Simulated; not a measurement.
**HfOF2: a trial structure relaxed**

The task: take a trial cell of HfOF2 to zero force and stress.

Computed with an electronic-structure code (DFT PBE, scalar-relativistic, plane waves, PAW, unless a step's input says otherwise).

## Step 1: The system as given

Symmetry: P-6m2, No. 187, hexagonal system. Conventional cell: a = 2.765 Å, b = 2.765 Å, c = 7.363 Å, α = 90.00°, β = 90.00°, γ = 120.00°. Hf (site symmetry -6m2) has 6 F at 2.06 Å as nearest neighbours. Around O (site symmetry -6m2) lie 2 F at 2.39 Å. F (site symmetry 3m) has 3 Hf at 2.06 Å as nearest neighbours.

As a file:

```xyz
4
Lattice="2.7646 0.0000 0.0000 -1.3823 2.3942 0.0000 0.0000 0.0000 7.3626" Properties=species:S:1:pos:R:3 pbc="T T T"
Hf    0.0000    0.0000    3.6813
O     1.3823    0.7981    0.0000
F     1.3823    0.7981    4.9763
F     1.3823    0.7981    2.3863
```

Recipe of the guess: species swapped into a database cell of TaInS2 (P-6m2, No. 187), with Hf on the Ta sites, O on the In sites and F on the S sites. The dimensions are guesses.

## Step 2: Probe: one point on a coarse mesh

input.yaml

```yaml
crystal:
  lattice:
    - [2.76460466, 0.0, 0.0]
    - [-1.38230233, 2.39421786, 0.0]
    - [0.0, 0.0, 7.36261066]
  atoms:
    - { symbol: Hf, position: [0.0, 0.0, 0.5] }
    - { symbol: O, position: [0.66666667, 0.33333333, 0.0] }
    - { symbol: F, position: [0.66666667, 0.33333333, 0.67589176] }
    - { symbol: F, position: [0.66666667, 0.33333333, 0.32410824] }
basis:
  ecutwfc: 420
kpoints:
  mp_grid: { grid: [6, 6, 4] }
hamiltonian:
  xc: pbe
scf:
  occupations: { method: gaussian, width: 0.1 }
  lower_state_search: "off"
output:
  forces: true
  stress: true
  eigenvalues: true
```

Command:

```
> dft run input.yaml --threads 1 --pin off --max-ram 2560MiB --backend cpu --events-out ev --progress --plain --runs-dir out
```

The program printed, cut to the lines that bear on the results:

```text
Warning: RAYON_NUM_THREADS=1 ignored (pool sized by the plan → 1); use --threads N
[...]
Pseudopotentials: kind: paw
Pseudopotential: Hf, paw, valence charge 26, recommended cutoff 420 eV (normal), Hf.paw
Pseudopotential: O, paw, valence charge 6, recommended cutoff 420 eV (normal), O.paw
Pseudopotential: F, paw, valence charge 7, recommended cutoff 420 eV (normal), F.paw
Functional definition: PBE
[...]
Crystal: 4 atoms, lattice volume = 48.734 Å³
Basis set: ecut = 420 eV, 973 PW (Γ), exchange–correlation on 40×40×100 points (8 copies of the dense FFT grid, shifted against one another)
Bands: 28, of which v1, the nominal top of the filled ones, is band 23 counted from 1 (22 counted from 0)
Symmetry: 12 space group operations
[...]
SCF converged after 9 iterations
Free energy (F): -17900.619874 eV
[...]
E sigma→0 (E₀):  -17900.605654 eV
Entropy (-TS):   -0.028440 eV (-7.110 meV/atom)
Fermi energy:    10.764787 eV
[...]
--- Forces (eV/Å), atoms counted from 1 ---
  atom   1  Hf    -0.00000000     0.00000000     0.00000000
  atom   2  O      0.00000000     0.00000000     0.00000000
  atom   3  F      0.00000000     0.00000000     2.96783573
  atom   4  F      0.00000000     0.00000000    -2.96783573
[...]
--- Stress (GPa, compression-positive) ---
       38.671623       0.000000       0.000000
        0.000000      38.671623       0.000000
        0.000000       0.000000      35.895348
  P = ⅓ Tr σ = 37.7462 GPa (377.462 kbar)
--- Band table (eV; the first three rows and the last of 21) ---
[... band rows left out ...]
[...]
```

Run time: 5.5 s. Hardware: 1 thread of Intel Xeon at 2.70GHz, shared host; peak memory 0.33 GiB.

The probe gives pressure 37.7 GPa, largest force 2.97 eV/Å, gap on this mesh none (metal). A guess like this is first relaxed loosely on the coarse mesh.

(Continued in part 2 of 3.)
